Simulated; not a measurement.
# Al3Ni2Pt: a trial structure relaxed, part 2 of 2

Where does this trial cell of Al3Ni2Pt go when cell and atoms are let free?

DFT PBE, scalar-relativistic, plane waves, PAW. The steps go on from the part before.

## (4) Final relaxation

The end of the coarse run is made exact in the group found at a tolerance of 0.06 Å and reduced to its primitive cell. The moments had died out, so spin is switched off.

File input.yaml:

```yaml
crystal:
  lattice:
    - [4.1841694452, 0.0, 0.0]
    - [-2.0920847226, 3.6235970333, 0.0]
    - [0.0, 0.0, 5.1721662081]
  atoms:
    - { symbol: Al, position: [0.3333333333, 0.6666666667, 0.1856556057] }
    - { symbol: Al, position: [0.6666666667, 0.3333333333, 0.8143443943] }
    - { symbol: Al, position: [0.0, 0.0, 0.5] }
    - { symbol: Ni, position: [0.3333333333, 0.6666666667, 0.6659591646] }
    - { symbol: Ni, position: [0.6666666667, 0.3333333333, 0.3340408354] }
    - { symbol: Pt, position: [0.0, 0.0, 0.0] }
basis:
  ecutwfc: 420
kpoints:
  mp_grid: { grid: [12, 12, 8] }
hamiltonian:
  xc: pbe
scf:
  occupations: { method: gaussian, width: 0.1 }
output:
  forces: true
  stress: true
  eigenvalues: true
relax:
  adjacent_minimum: "off"
  f_tol: 0.01
  max_steps: 80
  cell: { stress_tol: 0.05 }
```

Run with:

```console
> dft run input.yaml --threads 1 --pin off --max-ram 2560MiB --backend cpu --events-out ev --progress --plain --runs-dir out
```

Output, cut to the lines that bear on the results:

```text
Warning: RAYON_NUM_THREADS=1 ignored (pool sized by the plan → 1); use --threads N
[...]
Pseudopotentials: kind: paw
Pseudopotential: Al, paw, valence charge 3, recommended cutoff 420 eV (normal), Al.paw
Pseudopotential: Ni, paw, valence charge 18, recommended cutoff 420 eV (normal), Ni.paw
Pseudopotential: Pt, paw, valence charge 18, recommended cutoff 420 eV (normal), Pt.paw
Functional definition: PBE
[...]
Crystal: 6 atoms, lattice volume = 78.419 Å³
Basis set: ecut = 420 eV, 1499 PW (Γ), exchange–correlation on 60×60×72 points (8 copies of the dense FFT grid, shifted against one another)
Bands: 38, of which v1, the nominal top of the filled ones, is band 32 counted from 1 (31 counted from 0)
Symmetry: 12 space group operations
Space group: P-3m1 (ITA 164), of the structure as read, at distance tolerance 4.3e-5 Å
k-points: 131 of 1152
[...]
  P = ⅓ Tr σ = 0.0149 GPa (0.149 kbar)
--- Band table (eV; the first three rows and the last of 131) ---
[...]
--- Relaxed structure (3 steps of the walk, 3 accepted, 1 SCFs on fresh bases) ---
  F+E_penalty+E_count = -25819.47454113 eV   max|allowed force component| = 3.448e-3 eV/Å   (the final SCF, on the basis selected at the relaxed cell)
  cell:  # Å, volume = 78.3239 Å³
    - [4.182935206825942, 2.0081890548643836e-33, -4.271269573256027e-19]
    - [-2.091467603412971, 3.622528151495581, 2.1356347866280221e-19]
    - [-5.27983305689693e-19, 0.0, 5.168936233062383]
  atoms:
    - { symbol: Al, position: [0.33333333333333337, 0.6666666666666667, 0.18506574343769203] }
    - { symbol: Al, position: [0.6666666666666667, 0.33333333333333337, 0.8149342565623081] }
    - { symbol: Al, position: [0.0, -5.075055503480193e-37, 0.5] }
    - { symbol: Ni, position: [0.33333333333333337, 0.6666666666666667, 0.6661728587826509] }
    - { symbol: Ni, position: [0.6666666666666667, 0.33333333333333337, 0.3338271412173493] }
    - { symbol: Pt, position: [5.372726207286088e-36, 4.752097425985994e-36, -3.493707564886973e-21] }
```

It took 81 s on 1 thread of Intel Xeon at 2.70GHz, shared host; peak memory 0.61 GiB.

Step by step:

```
step  energy from step 1 (eV/cell)  largest force component (eV/Å)  pressure (GPa)  volume (Å³)
   1                        0.0000                          0.0271           -0.19        78.42
   2                       -0.0002                          0.0107            0.02        78.32
   3                       -0.0002                          0.0034            0.02        78.32
   4                       -0.0002                          0.0034            0.01        78.32
```

Step 1 is the start. Step 4 repeats the geometry before it on a plane-wave basis chosen anew for that cell, so its energy need not be comparable with the rows above.

|  | before | after | change |
| --- | --- | --- | --- |
| a (Å) | 4.184 | 4.183 | 0.0 % |
| b (Å) | 4.184 | 4.183 | 0.0 % |
| c (Å) | 5.172 | 5.169 | -0.1 % |
| volume (Å³/atom) | 13.07 | 13.05 | -0.1 % |
| shortest distance (Å) | 2.484 | 2.487 | +0.1 % |
| space group (0.01 Å) | P-3m1 | P-3m1 | same |

The run keeps the 12 symmetry operations of the start, so it could not have lowered the symmetry.

## (5) Changing settings: basis.precision f64, eigensolver.kind davidson

input.yaml, as its differences from that of step 4:

```diff
@@ -14,2 +14,3 @@
   ecutwfc: 420
+  precision: f64
 kpoints:
@@ -20,6 +21,7 @@
   occupations: { method: gaussian, width: 0.1 }
+  eigensolver: { kind: davidson }
 output:
   forces: true
+  eigenvalues: true
   stress: true
-  eigenvalues: true
 relax:
```

Run with:

```console
> dft run input.yaml --threads 1 --pin off --max-ram 2560MiB --backend cpu --events-out ev --progress --plain --runs-dir out
```

Output, cut to the lines that bear on the results:

```text
Warning: RAYON_NUM_THREADS=1 ignored (pool sized by the plan → 1); use --threads N
[...]
[... 5 set-up lines as earlier in the session ...]
[...]
Crystal: 6 atoms, lattice volume = 78.419 Å³
Basis set: ecut = 420 eV, 1499 PW (Γ), exchange–correlation on 60×60×72 points (8 copies of the dense FFT grid, shifted against one another)
Bands: 38, of which v1, the nominal top of the filled ones, is band 32 counted from 1 (31 counted from 0)
[... 2 set-up lines as earlier in the session ...]
k-points: 131 of 1152
[...]
--- Band table (eV; the first three rows and the last of 131) ---
[...]
--- Relaxed structure (3 steps of the walk, 3 accepted, 1 SCFs on fresh bases) ---
  F+E_penalty+E_count = -25819.47454114 eV   max|allowed force component| = 3.428e-3 eV/Å   (the final SCF, on the basis selected at the relaxed cell)
  cell:  # Å, volume = 78.3239 Å³
    - [4.182937004554529, 1.9611221238909994e-33, -4.268245964174919e-19]
    - [-2.0914685022772646, 3.622529708374206, 2.13412298208739e-19]
    - [-5.27609549107394e-19, -3.316301026038908e-33, 5.168937377340954]
  atoms:
    - { symbol: Al, position: [0.3333333333333333, 0.6666666666666666, 0.1850659533573156] }
    - { symbol: Al, position: [0.6666666666666666, 0.3333333333333333, 0.8149340466426844] }
    - { symbol: Al, position: [2.407412430484045e-35, -1.1303532712296752e-35, 0.5] }
    - { symbol: Ni, position: [0.3333333333333333, 0.6666666666666666, 0.6661739576279517] }
    - { symbol: Ni, position: [0.6666666666666666, 0.3333333333333333, 0.3338260423720484] }
    - { symbol: Pt, position: [2.381986537301359e-35, -1.2133996340139e-35, -8.693451915673644e-70] }
```

It took 1.8 min on 1 thread of Intel Xeon at 2.70GHz, shared host; peak memory 0.56 GiB.

| run | ending | energy change | pressure (GPa) | gap (eV) | force (eV/Å) | cycles | time |
| --- | --- | --- | --- | --- | --- | --- | --- |
| step 4 | converged | 0 | 0.0 | 0.00 | 0.00 | - | 81 s |
| variant | converged | 0.0 meV/atom | 0.0 | 0.00 | 0.00 | - | 1.8 min |

With the changed arithmetic precision and solver the energy agrees within 0.5 meV/atom.

## (6) Summary of results

This closing draws on all 2 parts. Changes of volume or cell count from the first structure of part 1.

| quantity | value |
| --- | --- |
| symmetry at the end (tolerance 0.05 Å) | space group P-3m1 (No. 164) |
| conventional cell | a = 4.183 Å, b = 4.183 Å, c = 5.169 Å, α = 90.00°, β = 90.00°, γ = 120.00° |
| volume | 13.05 Å³/atom |
| energy over the elements | -0.75 eV/atom |
| gap on the mesh | none (metal) |

In words: The space group P-3m1 (No. 164) is kept, and the volume per atom shrinks by 5.7 % from the first guess. A negative formation energy is needed for stability but isn't enough; other structures and compounds were not set against it here. No finished test with a distortion of lower symmetry is shown, so the end may be a saddle point. The runs treat Pt without spin-orbit coupling. A spin-polarised run here lost its starting moments, which speaks against magnetism, though one start doesn't rule it out. Other magnetic orders were not searched.
